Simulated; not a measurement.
# CaFe2P2: properties at the relaxed cell, part 2 of 2

This session takes CaFe2P2 and sets out to relax it again with other functionals.

DFT PBE, scalar-relativistic, plane waves, PAW. Earlier steps stand in the parts before. Steps at another level of theory say so in their titles or inputs.

## Step 3: The cell under PBE+D3(BJ)

File input.yaml:

```yaml
crystal:
  lattice:
    - [-1.9129246879, 1.9129246879, 4.962619872]
    - [1.9129246879, -1.9129246879, 4.962619872]
    - [1.9129246879, 1.9129246879, -4.962619872]
  atoms:
    - { symbol: Ca, position: [0.0, 0.0, 0.0] }
    - { symbol: Fe, position: [0.75, 0.25, 0.5] }
    - { symbol: Fe, position: [0.25, 0.75, 0.5] }
    - { symbol: P, position: [0.359305488, 0.359305488, 0.0] }
    - { symbol: P, position: [0.640694512, 0.640694512, 0.0] }
basis:
  ecutwfc: 420
kpoints:
  mp_grid: { grid: [14, 14, 14] }
hamiltonian:
  xc: pbe
  dispersion: d3bj
scf:
  occupations: { method: gaussian, width: 0.1 }
output:
  forces: true
  stress: true
  eigenvalues: true
relax:
  adjacent_minimum: "off"
  f_tol: 0.005
  max_steps: 50
  cell: { stress_tol: 0.05 }
```

What it wrote:

```text
Warning: RAYON_NUM_THREADS=1 ignored (pool sized by the plan → 1); use --threads N
basis.fft_grid_basis auto: the FFT boxes are laid along the combinations [[1, 0, 1], [0, 1, 1], [0, 0, 1]] of the cell's own vectors, 3.826, 3.826 and 5.652 Å long. The dense box has 27×27×40 points. Along the cell's own vectors, as sized, it would have 40×40×40, 2.19 times as many. Of the 16 symmetry operations that the crystal satisfies within crystal.symmetry.tolerance (time reversal apart; of a slab, those that keep its plane) the dense box along the cell's own vectors carries 16, and the one as laid loses 12 of those. basis.fft_grid_basis: typed keeps the cell's own vectors: state it where this run's energies or levels are differenced outside the engine with another run's, or held beside a run that keeps those vectors.
[... 5 set-up lines as earlier in the session ...]
Functional definition: PBE
  parameter kappa = 0.804
  parameter beta = 0.06672455060314922
  exchange = pbe_x(kappa = kappa, mu = beta*pi^2/3)
  correlation = pbe_c(beta = beta)
Crystal: 5 atoms, lattice volume = 72.638 Å³
Basis set: ecut = 420 eV, 1421 PW (Γ), FFT grids on a1+a3, a2+a3, a3, exchange–correlation on 54×54×80 points (8 copies of the dense FFT grid, shifted against one another)
Bands: 32, of which v1, the nominal top of the filled ones, is band 26 counted from 1 (25 counted from 0)
[... 2 set-up lines as earlier in the session ...]
k-points: 244 of 2744
[... 9 set-up lines as earlier in the session ...]
Functional: x = pbe(κ = 0.804, μ = 0.2195149727645171), c = pbe(β = 0.06672455060314922)
SCF iter   1: F=—  HF=-12295.642570 eV  |F-HF|=—  |Δ(HF+E_count)|=         —  Δρ=4.93e-3  dr2=1.67e-2  ethr=1.77e-3  ⟨swp⟩=7.5  Hψ=36764  notcnv=0
preconditioner: auto → Kerker (q_TF=auto, 2.580 Å⁻¹)  [metal: Δε(μ)=0.008 eV  Ē_g=9.340 eV  σ=0.100 eV  W_gap=0.04  n_scr=24 (ndim 8)  ℏωp=25.4 eV  f_vac=0.000  D(μ)=1.86/eV (n_scr^D=10)]
SCF iter   2: F=—  HF=-12295.641600 eV  |F-HF|=—  |Δ(HF+E_count)|=   9.70e-4  Δρ=1.20e-3  dr2=9.10e-4  ethr=3.22e-5  ⟨swp⟩=1.9  Hψ=10754  notcnv=0  defer=3
SCF iter   3: F=—  HF=-12295.641518 eV  |F-HF|=—  |Δ(HF+E_count)|=   8.21e-5  Δρ=6.90e-4  dr2=3.81e-4  ethr=1.75e-6  ⟨swp⟩=2.2  Hψ=10614  notcnv=0  defer=3
SCF iter   4: F=—  HF=-12295.641483 eV  |F-HF|=—  |Δ(HF+E_count)|=   3.44e-5  Δρ=1.29e-4  dr2=9.82e-6  ethr=7.33e-7  ⟨swp⟩=2.0  Hψ=10451  notcnv=0  defer=3
SCF iter   5: F=—  HF=-12295.641475 eV  |F-HF|=—  |Δ(HF+E_count)|=   7.82e-6  Δρ=3.90e-5  dr2=1.54e-6  ethr=1.89e-8  ⟨swp⟩=2.4  Hψ=10981  notcnv=0  defer=3
SCF iter   6: F=—  HF=-12295.641475 eV  |F-HF|=—  |Δ(HF+E_count)|=   6.96e-8  Δρ=1.39e-5  dr2=2.19e-7  ethr=2.96e-9  ⟨swp⟩=2.5  Hψ=11336  notcnv=0  defer=3
SCF iter   7: F=-12295.641475 eV  HF=-12295.641475 eV  |F-HF|=9.67e-9  |Δ(HF+E_count)|=   9.15e-9  Δρ=3.49e-6  dr2=1.79e-8  ethr=1.92e-10  ⟨swp⟩=8.5  Hψ=33732  notcnv=0
SCF 1 converged in 7 iterations: F = -12295.641475 eV  dr2 = 1.79e-8
relax step   1: F+E_penalty+E_count = -12295.64147530 eV  Δ(F+E_penalty+E_count) = +0.000e0 eV  max|allowed force component| = 3.951e-3 eV/Å  Δτ_max = 0.0000 Å  P = -4.811 GPa  Ω = 72.638 Å³  (7 SCF iters, dr2 threshold 1.00e-7 eV, accepted)
Crystal: 5 atoms, lattice volume = 69.426 Å³
Basis set: ecut = 420 eV, 1357 PW (Γ), FFT grids on a1+a3, a2+a3, a3, exchange–correlation on 54×54×80 points (8 copies of the dense FFT grid, shifted against one another)
[... 2 set-up lines as earlier in the session ...]
iter 1 solved again at ethr=7.51e-5 eV; its pass at ethr=3.10e-3 eV (dr2=3.90e-2 eV) is discarded
SCF iter   1: F=—  HF=-12295.710045 eV  |F-HF|=—  |Δ(HF+E_count)|=         —  Δρ=8.55e-3  dr2=4.15e-2  ethr=7.51e-5  ⟨swp⟩=1.1  Hψ=41404  notcnv=0
preconditioner: auto → Kerker (q_TF=auto, 2.600 Å⁻¹)  [metal: Δε(μ)=0.001 eV  Ē_g=9.491 eV  σ=0.100 eV  W_gap=0.01  n_scr=24 (ndim 8)  ℏωp=26.0 eV  f_vac=0.000  D(μ)=2.02/eV (n_scr^D=10)]
SCF iter   2: F=—  HF=-12295.703719 eV  |F-HF|=—  |Δ(HF+E_count)|=   6.33e-3  Δρ=2.69e-3  dr2=5.73e-3  ethr=7.51e-5  ⟨swp⟩=2.0  Hψ=10340  notcnv=0
SCF iter   3: F=—  HF=-12295.702210 eV  |F-HF|=—  |Δ(HF+E_count)|=   1.51e-3  Δρ=9.45e-4  dr2=1.08e-3  ethr=1.10e-5  ⟨swp⟩=2.2  Hψ=10243  notcnv=0
SCF iter   4: F=—  HF=-12295.701943 eV  |F-HF|=—  |Δ(HF+E_count)|=   2.67e-4  Δρ=4.59e-4  dr2=1.85e-4  ethr=2.09e-6  ⟨swp⟩=2.0  Hψ=11082  notcnv=0
SCF iter   5: F=—  HF=-12295.701922 eV  |F-HF|=—  |Δ(HF+E_count)|=   2.02e-5  Δρ=9.79e-5  dr2=6.48e-6  ethr=3.56e-7  ⟨swp⟩=2.0  Hψ=8976  notcnv=0
SCF iter   6: F=—  HF=-12295.701922 eV  |F-HF|=—  |Δ(HF+E_count)|=   5.84e-9  Δρ=2.47e-5  dr2=5.58e-7  ethr=1.25e-8  ⟨swp⟩=2.5  Hψ=10958  notcnv=0
SCF iter   7: F=-12295.701922 eV  HF=-12295.701922 eV  |F-HF|=4.55e-8  |Δ(HF+E_count)|=   2.50e-8  Δρ=9.36e-6  dr2=8.93e-8  ethr=9.62e-10  ⟨swp⟩=6.0  Hψ=33894  notcnv=0
the search or the solves at the SCF's close seem to have found levels that the self-consistency loop had missed (the run counts 3). By its estimate they hold under 1e-12 electrons; where the run keeps them, the occupations were computed again with them
SCF 2 converged in 7 iterations: F = -12295.701922 eV  dr2 = 8.93e-8
relax step   2: F+E_penalty+E_count = -12295.70192220 eV  Δ(F+E_penalty+E_count) = -6.045e-2 eV  max|allowed force component| = 1.227e-2 eV/Å  Δτ_max = 0.0387 Å  P = -0.678 GPa  Ω = 69.426 Å³  energy of the carried Pulay correction = +9.212e-4 eV  (7 SCF iters, dr2 threshold 5.00e-7 eV, accepted)
Crystal: 5 atoms, lattice volume = 68.441 Å³
Basis set: ecut = 420 eV, 1323 PW (Γ), FFT grids on a1+a3, a2+a3, a3, exchange–correlation on 54×54×80 points (8 copies of the dense FFT grid, shifted against one another)
iter 1 solved again at ethr=6.62e-6 eV; its pass at ethr=3.10e-3 eV (dr2=3.44e-3 eV) is discarded
SCF iter   1: F=—  HF=-12295.707124 eV  |F-HF|=—  |Δ(HF+E_count)|=         —  Δρ=2.57e-3  dr2=3.68e-3  ethr=6.62e-6  ⟨swp⟩=1.9  Hψ=47214  notcnv=0
preconditioner: auto → Kerker (q_TF=auto, 2.606 Å⁻¹)  [metal: Δε(μ)=0.008 eV  Ē_g=9.526 eV  σ=0.100 eV  W_gap=0.04  n_scr=22 (ndim 8)  ℏωp=26.2 eV  f_vac=0.000  D(μ)=1.95/eV (n_scr^D=10)]
SCF iter   2: F=—  HF=-12295.706425 eV  |F-HF|=—  |Δ(HF+E_count)|=   7.00e-4  Δρ=1.11e-3  dr2=9.93e-4  ethr=6.62e-6  ⟨swp⟩=2.3  Hψ=9740  notcnv=0
SCF iter   3: F=—  HF=-12295.706153 eV  |F-HF|=—  |Δ(HF+E_count)|=   2.71e-4  Δρ=3.26e-4  dr2=1.24e-4  ethr=1.91e-6  ⟨swp⟩=2.0  Hψ=10381  notcnv=0
SCF iter   4: F=—  HF=-12295.706115 eV  |F-HF|=—  |Δ(HF+E_count)|=   3.82e-5  Δρ=1.41e-4  dr2=1.63e-5  ethr=2.38e-7  ⟨swp⟩=2.0  Hψ=11154  notcnv=0
SCF iter   5: F=—  HF=-12295.706114 eV  |F-HF|=—  |Δ(HF+E_count)|=   7.24e-7  Δρ=4.69e-5  dr2=1.12e-6  ethr=3.13e-8  ⟨swp⟩=2.1  Hψ=9401  notcnv=0
SCF iter   6: F=-12295.706114 eV  HF=-12295.706114 eV  |F-HF|=1.24e-7  |Δ(HF+E_count)|=   1.77e-8  Δρ=2.09e-5  dr2=2.15e-7  ethr=9.62e-10  ⟨swp⟩=6.0  Hψ=34912  notcnv=0
the search or the solves at the SCF's close seem to have found levels that the self-consistency loop had missed (the run counts 2). By its estimate they hold under 1e-12 electrons; where the run keeps them, the occupations were computed again with them
SCF 3 converged in 6 iterations: F = -12295.706114 eV  dr2 = 2.15e-7
relax step   3: F+E_penalty+E_count = -12295.70611396 eV  Δ(F+E_penalty+E_count) = -4.192e-3 eV  max|allowed force component| = 5.099e-2 eV/Å  Δτ_max = 0.0111 Å  P = +0.499 GPa  Ω = 68.441 Å³  energy of the carried Pulay correction = +1.195e-3 eV  (6 SCF iters, dr2 threshold 5.00e-7 eV, accepted)
Crystal: 5 atoms, lattice volume = 68.693 Å³
iter 1 solved again at ethr=4.82e-7 eV; its pass at ethr=3.10e-3 eV (dr2=2.51e-4 eV) is discarded
SCF iter   1: F=—  HF=-12295.706560 eV  |F-HF|=—  |Δ(HF+E_count)|=         —  Δρ=6.38e-4  dr2=2.08e-4  ethr=4.82e-7  ⟨swp⟩=2.8  Hψ=42158  notcnv=0
preconditioner: auto → Kerker (q_TF=auto, 2.605 Å⁻¹)  [metal: Δε(μ)=0.006 eV  Ē_g=9.506 eV  σ=0.100 eV  W_gap=0.04  n_scr=22 (ndim 8)  ℏωp=26.1 eV  f_vac=0.000  D(μ)=1.96/eV (n_scr^D=10)]
SCF iter   2: F=—  HF=-12295.706513 eV  |F-HF|=—  |Δ(HF+E_count)|=   4.66e-5  Δρ=2.42e-4  dr2=4.53e-5  ethr=4.00e-7  ⟨swp⟩=2.3  Hψ=9575  notcnv=0
SCF iter   3: F=—  HF=-12295.706501 eV  |F-HF|=—  |Δ(HF+E_count)|=   1.23e-5  Δρ=7.64e-5  dr2=7.21e-6  ethr=8.70e-8  ⟨swp⟩=2.1  Hψ=10254  notcnv=0
SCF iter   4: F=—  HF=-12295.706499 eV  |F-HF|=—  |Δ(HF+E_count)|=   1.72e-6  Δρ=3.59e-5  dr2=1.10e-6  ethr=1.39e-8  ⟨swp⟩=2.0  Hψ=10980  notcnv=0
iter 5 did not close the SCF: its close was put off for the readings that it lacked (scf_convergence_deferred on its scf_iter line)
SCF iter   5: F=-12295.706499 eV  HF=-12295.706499 eV  |F-HF|=1.39e-8  |Δ(HF+E_count)|=   7.15e-8  Δρ=1.07e-5  dr2=5.69e-8  ethr=2.12e-9  ⟨swp⟩=2.0  Hψ=9443  notcnv=0
SCF iter   6: F=-12295.706499 eV  HF=-12295.706499 eV  |F-HF|=6.88e-9  |Δ(HF+E_count)|=   1.74e-9  Δρ=5.05e-6  dr2=1.30e-8  ethr=1.09e-10  ⟨swp⟩=2.2  Hψ=25697  notcnv=0
SCF 4 converged in 6 iterations: F = -12295.706499 eV  dr2 = 1.30e-8
relax step   4: F+E_penalty+E_count = -12295.70649897 eV  Δ(F+E_penalty+E_count) = -3.850e-4 eV  max|allowed force component| = 1.581e-2 eV/Å  Δτ_max = 0.0012 Å  P = +0.072 GPa  Ω = 68.693 Å³  energy of the carried Pulay correction = +1.123e-3 eV  (6 SCF iters, dr2 threshold 5.00e-7 eV, accepted)
Crystal: 5 atoms, lattice volume = 68.690 Å³
iter 1 solved again at ethr=3.31e-9 eV; its pass at ethr=3.10e-3 eV (dr2=1.72e-6 eV) is discarded
SCF iter   1: F=—  HF=-12295.706530 eV  |F-HF|=—  |Δ(HF+E_count)|=         —  Δρ=6.52e-5  dr2=1.90e-6  ethr=3.31e-9  ⟨swp⟩=3.0  Hψ=41286  notcnv=0
preconditioner: auto → Kerker (q_TF=auto, 2.605 Å⁻¹)  [metal: Δε(μ)=0.006 eV  Ē_g=9.506 eV  σ=0.100 eV  W_gap=0.03  n_scr=22 (ndim 8)  ℏωp=26.1 eV  f_vac=0.000  D(μ)=1.97/eV (n_scr^D=10)]
SCF iter   2: F=—  HF=-12295.706524 eV  |F-HF|=—  |Δ(HF+E_count)|=   6.60e-6  Δρ=3.73e-5  dr2=7.53e-7  ethr=3.31e-9  ⟨swp⟩=1.0  Hψ=7809  notcnv=0
SCF iter   3: F=—  HF=-12295.706523 eV  |F-HF|=—  |Δ(HF+E_count)|=   1.60e-7  Δρ=8.06e-6  dr2=5.50e-8  ethr=1.45e-9  ⟨swp⟩=2.0  Hψ=10208  notcnv=0
iter 4 did not close the SCF: its close was put off for the readings that it lacked (scf_convergence_deferred on its scf_iter line)
SCF iter   4: F=-12295.706523 eV  HF=-12295.706523 eV  |F-HF|=1.28e-9  |Δ(HF+E_count)|=   1.14e-8  Δρ=2.90e-6  dr2=5.05e-9  ethr=1.06e-10  ⟨swp⟩=2.0  Hψ=10100  notcnv=0
iter 5 did not close the SCF: its close was put off for the readings that it lacked (scf_convergence_deferred on its scf_iter line)
SCF iter   5: F=-12295.706523 eV  HF=-12295.706523 eV  |F-HF|=1.06e-10  |Δ(HF+E_count)|=  1.18e-10  Δρ=9.21e-7  dr2=5.02e-10  ethr=9.72e-12  ⟨swp⟩=2.0  Hψ=11974  notcnv=0
SCF iter   6: F=-12295.706523 eV  HF=-12295.706523 eV  |F-HF|=5.09e-11  |Δ(HF+E_count)|=  2.36e-11  Δρ=3.46e-7  dr2=6.34e-11  ethr=1.00e-12  ⟨swp⟩=2.1  Hψ=23754  notcnv=0
SCF 5 converged in 6 iterations: F = -12295.706523 eV  dr2 = 6.34e-11
relax step   5: F+E_penalty+E_count = -12295.70652339 eV  Δ(F+E_penalty+E_count) = -2.443e-5 eV  max|allowed force component| = 5.237e-3 eV/Å  Δτ_max = 0.0009 Å  P = +0.025 GPa  Ω = 68.690 Å³  energy of the carried Pulay correction = +1.124e-3 eV  (6 SCF iters, dr2 threshold 2.39e-8 eV, accepted)
Crystal: 5 atoms, lattice volume = 68.687 Å³
iter 1 solved again at ethr=9.48e-10 eV; its pass at ethr=3.10e-3 eV (dr2=4.93e-7 eV) is discarded
SCF iter   1: F=—  HF=-12295.706533 eV  |F-HF|=—  |Δ(HF+E_count)|=         —  Δρ=3.37e-5  dr2=5.62e-7  ethr=9.48e-10  ⟨swp⟩=3.0  Hψ=41642  notcnv=0
preconditioner: auto → Kerker (q_TF=auto, 2.605 Å⁻¹)  [metal: Δε(μ)=0.005 eV  Ē_g=9.506 eV  σ=0.100 eV  W_gap=0.03  n_scr=22 (ndim 8)  ℏωp=26.1 eV  f_vac=0.000  D(μ)=1.97/eV (n_scr^D=10)]
SCF iter   2: F=—  HF=-12295.706527 eV  |F-HF|=—  |Δ(HF+E_count)|=   6.41e-6  Δρ=2.01e-5  dr2=2.32e-7  ethr=9.48e-10  ⟨swp⟩=1.0  Hψ=7809  notcnv=0
SCF iter   3: F=—  HF=-12295.706527 eV  |F-HF|=—  |Δ(HF+E_count)|=   5.35e-8  Δρ=3.78e-6  dr2=1.10e-8  ethr=4.46e-10  ⟨swp⟩=2.0  Hψ=10522  notcnv=0
iter 4 did not close the SCF: its close was put off for the readings that it lacked (scf_convergence_deferred on its scf_iter line)
SCF iter   4: F=-12295.706527 eV  HF=-12295.706527 eV  |F-HF|=4.37e-10  |Δ(HF+E_count)|=   1.74e-9  Δρ=1.59e-6  dr2=1.50e-9  ethr=2.11e-11  ⟨swp⟩=2.0  Hψ=10258  notcnv=0
iter 5 did not close the SCF: its close was put off for the readings that it lacked (scf_convergence_deferred on its scf_iter line)
SCF iter   5: F=-12295.706527 eV  HF=-12295.706527 eV  |F-HF|=2.91e-11  |Δ(HF+E_count)|=  4.00e-11  Δρ=4.62e-7  dr2=1.34e-10  ethr=2.88e-12  ⟨swp⟩=2.1  Hψ=11514  notcnv=0
SCF iter   6: F=-12295.706527 eV  HF=-12295.706527 eV  |F-HF|=1.46e-11  |Δ(HF+E_count)|=  1.09e-11  Δρ=1.40e-7  dr2=1.31e-11  ethr=1.00e-12  ⟨swp⟩=3.0  Hψ=25394  notcnv=0
SCF 6 converged in 6 iterations: F = -12295.706527 eV  dr2 = 1.31e-11
relax step   6: F+E_penalty+E_count = -12295.70652697 eV  Δ(F+E_penalty+E_count) = -3.573e-6 eV  max|allowed force component| = 2.019e-5 eV/Å  Δτ_max = 0.0004 Å  P = +0.000 GPa  Ω = 68.687 Å³  energy of the carried Pulay correction = +1.124e-3 eV  (6 SCF iters, dr2 threshold 1.71e-9 eV, accepted)
[... 1 set-up line as earlier in the session ...]
iter 1 solved again at ethr=4.68e-6 eV; its pass at ethr=3.10e-3 eV (dr2=2.44e-3 eV) is discarded
SCF iter   1: F=—  HF=-12295.705662 eV  |F-HF|=—  |Δ(HF+E_count)|=         —  Δρ=6.76e-5  dr2=3.44e-7  ethr=4.68e-6  ⟨swp⟩=2.0  Hψ=49026  notcnv=0
eigensolver tolerance schedule: the retry pair's looser diagonalisation over-reported the residual by 7089.66 of it (diagonalisation noise at an unbounded share of the residual, at the tolerance the schedule requests for it); recorded, not acted on — ethr = c·dr2/N_el stays at c = 1.0e-1
SCF iter   2: F=—  HF=-12295.705662 eV  |F-HF|=—  |Δ(HF+E_count)|=   3.23e-7  Δρ=3.40e-5  dr2=1.21e-7  ethr=6.61e-10  ⟨swp⟩=3.0  Hψ=19838  notcnv=0
SCF iter   3: F=—  HF=-12295.705663 eV  |F-HF|=—  |Δ(HF+E_count)|=   2.07e-7  Δρ=8.57e-6  dr2=6.01e-9  ethr=2.32e-10  ⟨swp⟩=2.8  Hψ=14440  notcnv=0
SCF iter   4: F=—  HF=-12295.705663 eV  |F-HF|=—  |Δ(HF+E_count)|=   1.33e-8  Δρ=1.88e-6  dr2=1.45e-9  ethr=1.16e-11  ⟨swp⟩=2.0  Hψ=12210  notcnv=0
SCF iter   5: F=—  HF=-12295.705663 eV  |F-HF|=—  |Δ(HF+E_count)|=  8.55e-11  Δρ=5.62e-7  dr2=9.88e-11  ethr=2.78e-12  ⟨swp⟩=1.0  Hψ=7819  notcnv=0
SCF iter   6: F=-12295.705663 eV  HF=-12295.705663 eV  |F-HF|=1.82e-12  |Δ(HF+E_count)|=  1.09e-11  Δρ=7.19e-8  dr2=2.36e-12  ethr=1.00e-12  ⟨swp⟩=4.9  Hψ=31704  notcnv=0
SCF 7 converged in 6 iterations: F = -12295.705663 eV  dr2 = 2.36e-12
relax step   7: F+E_penalty+E_count = -12295.70566262 eV  Δ(F+E_penalty+E_count) = +8.643e-4 eV  max|allowed force component| = 4.171e-4 eV/Å  Δτ_max = 0.0000 Å  P = -0.009 GPa  Ω = 68.687 Å³  stress off target by 1.16e-2 GPa  SCF on the basis re-selected at this cell (its energy is not comparable with the rows above)  (6 SCF iters)
basis re-selected at this cell: Δ(F+E_penalty+E_count) = +8.643e-4 eV, ΔP = -0.009 GPa vs the last step (what re-selecting the basis moved, of the pressure what is left beyond the Pulay correction that the steps carried, after the strain that the cell walked since its last selection, with what the two solves' SCF thresholds leave and, on support functions, any second-order correction that the steps lacked; it is no measure of the basis error at this ecutwfc). This SCF's stress stands 1.16e-2 GPa from its target on what of the cell is left free (relax.cell.stress_tol is 5.00e-2 GPa) and its largest allowed force component is 4.17e-4 eV/Å (relax.f_tol is 5.00e-3 eV/Å): within both
SCF converged after 6 iterations
Free energy (F): -12295.705663 eV
Harris-Foulkes:  -12295.705663 eV  (|F-HF|=1.82e-12)
Internal energy: -12295.695831 eV  (E = F + TS)
E sigma→0 (E₀):  -12295.700747 eV
Entropy (-TS):   -0.009832 eV (-1.966 meV/atom)
Fermi energy:    14.239082 eV
--- Per-component energies (eV) ---
  E_band       = -562.255072
  E_kinetic    = 1148.244019
  E_local      = -6686.545684  (includes V_loc(G=0)·N_el)
  E_nonlocal   = 558.240807
  E_hartree    = 2850.346782
  E_xc         = -505.705453
  E_vxc        = -609.509483  (∫ρ·V_xc dr)
  E_paw        = -4726.855687  (= ΣΔE_a)
  E_vpaw       = -673.380000  (= ΣTr[D̂ρ^β])
  E_aug_tail   = 0.001722  (compensation charges beyond the density's cutoff)
  E_ewald      = -4931.176703
  E_disp       = -2.245634  (pairwise vdW)
  E_smearing   = -0.009832  (= −TS)
  E_closure    = -0.000000  (closes the sum)
  Σ components = -12295.705663   (vs F -12295.705663, Δ=0.00e0)
--- Forces (eV/Å), atoms counted from 1 ---
  atom   1  Ca    -0.00000000    -0.00000000    -0.00000000
  atom   2  Fe    -0.00000000    -0.00000000     0.00000000
  atom   3  Fe     0.00000000    -0.00000000    -0.00000000
  atom   4  P      0.00000000    -0.00000000     0.00041705
  atom   5  P     -0.00000000    -0.00000000    -0.00041705
  max |Σ_I F_I| component: 4.86e-17 eV/Å
--- Stress (GPa, compression-positive) ---
       -0.007290       0.000000       0.000000
        0.000000      -0.007290      -0.000000
        0.000000       0.000000      -0.011592
  P = ⅓ Tr σ = -0.0087 GPa (-0.087 kbar)
--- Band table (eV; the first three rows and the last of 244) ---
  k-point 0: bands = ["-72.4630", "-72.4387", "-38.7021", "-38.7021", "-38.5830", "-38.5830", "-38.4318", "-38.4039", "-25.9320", "-7.0193", "-7.0193", "-7.0167", "0.8150", "4.0995", "7.4446", "9.9770", "9.9770", "10.5757", "10.9655", "10.9655", "11.1904", "13.3986", "13.4150", "13.8363", "13.9951", "13.9951", "14.8649", "14.9508", "16.4072", "16.4072", "18.5705", "18.5994"]
  k-point 1: bands = ["-72.4624", "-72.4393", "-38.7030", "-38.6957", "-38.5898", "-38.5824", "-38.4310", "-38.4045", "-25.9311", "-7.0292", "-7.0254", "-7.0147", "0.9013", "4.0912", "7.5210", "9.8092", "9.9860", "10.6206", "10.7648", "11.0017", "11.2600", "13.3515", "13.4038", "13.7556", "13.9177", "13.9249", "14.7964", "14.9445", "16.0664", "16.7444", "18.6267", "19.0094"]
  k-point 2: bands = ["-72.4607", "-72.4410", "-38.7053", "-38.6776", "-38.6087", "-38.5807", "-38.4290", "-38.4064", "-25.9285", "-7.0550", "-7.0423", "-7.0091", "1.1440", "4.0725", "7.7131", "9.4425", "10.0105", "10.2509", "10.7570", "11.0774", "11.4104", "13.2682", "13.3288", "13.5681", "13.7379", "13.7425", "14.5279", "15.0766", "15.5728", "17.4979", "18.7344", "18.7482"]
  k-point 243: bands = ["-72.4630", "-72.4387", "-38.7022", "-38.7022", "-38.5830", "-38.5830", "-38.4319", "-38.4038", "-25.9311", "-7.0478", "-7.0186", "-7.0186", "2.0480", "2.1679", "8.2574", "10.1723", "10.1723", "10.5744", "10.5744", "10.9953", "11.2283", "12.4934", "13.8909", "14.2045", "14.2045", "14.4330", "14.8649", "16.3632", "16.3728", "17.8278", "17.8278", "18.3476"]
--- Relaxed structure (6 steps of the walk, 6 accepted, 1 SCFs on fresh bases) ---
  F+E_penalty+E_count = -12295.70566262 eV   max|allowed force component| = 4.171e-4 eV/Å   (the final SCF, on the basis selected at the relaxed cell)
  cell:  # Å, volume = 68.6873 Å³
    - [-1.8970778147972764, 1.8970778147972764, 4.771404814812233]
    - [1.8970778147972764, -1.8970778147972764, 4.771404814812233]
    - [1.8970778147972764, 1.8970778147972764, -4.771404814812233]
  atoms:
    - { symbol: Ca, position: [3.9325274971895114e-20, 3.9325274971895276e-20, 1.981741511104392e-34] }
    - { symbol: Fe, position: [0.75, 0.25000000000000006, 0.5] }
    - { symbol: Fe, position: [0.25000000000000006, 0.75, 0.5] }
    - { symbol: P, position: [0.36433261510607245, 0.36433261510607245, -7.931377400254563e-35] }
    - { symbol: P, position: [0.6356673848939278, 0.6356673848939278, -1.0976751172581642e-34] }
```

It took 1.8 min on 1 thread of an x86-64 CPU, shared host; peak memory 0.8 GiB.

Step by step:

```
step  energy from step 1 (eV/cell)  largest force component (eV/Å)  pressure (GPa)  volume (Å³)
   1                        0.0000                          0.0040           -4.81        72.64
   2                       -0.0604                          0.0123           -0.68        69.43
   3                       -0.0646                          0.0510            0.50        68.44
   4                       -0.0650                          0.0158            0.07        68.69
   5                       -0.0650                          0.0052            0.02        68.69
   6                       -0.0651                          0.0000            0.00        68.69
   7                       -0.0642                          0.0004           -0.01        68.69
```

Step 1 is the start. Step 7 repeats the geometry before it on a plane-wave basis chosen anew for that cell, so its energy need not be comparable with the rows above.

Lengths and angles in the start's conventional setting:

|  | before | after | change |
| --- | --- | --- | --- |
| a (Å) | 3.826 | 3.794 | -0.8 % |
| b (Å) | 3.826 | 3.794 | -0.8 % |
| c (Å) | 9.925 | 9.543 | -3.9 % |
| volume (Å³/atom) | 14.53 | 13.74 | -5.4 % |
| shortest distance (Å) | 2.199 | 2.188 | -0.5 % |
| space group (0.01 Å) | I4/mmm | I4/mmm | same |

Forces and stress were held to the start's 16 operations: a distortion of lower symmetry was not tested.

## Step 4: Relaxed cells side by side

Lengths are those of the vectors of the cell that was run.

```tsv
functional	a (Å)	b (Å)	c (Å)	volume (Å³/atom)	against the listed cell	gap on the mesh (eV)
PBE	5.652	5.652	5.652	14.53	-2.1 %	0.00
PBEsol	5.515	5.515	5.515	13.83	-6.8 %	0.00
PBE+D3(BJ)	5.474	5.474	5.474	13.74	-7.4 %	0.00
```

## Step 5: What this shows

This closing draws on all 2 parts.

The volumes rise in the order PBE+D3(BJ), PBEsol, PBE, over 5.8 %. PBE comes nearest to the reported cell (-2.1 %), which holds thermal expansion that these runs lack. Spin polarisation is off in the runs that give these values; a magnetic solution could lie lower.
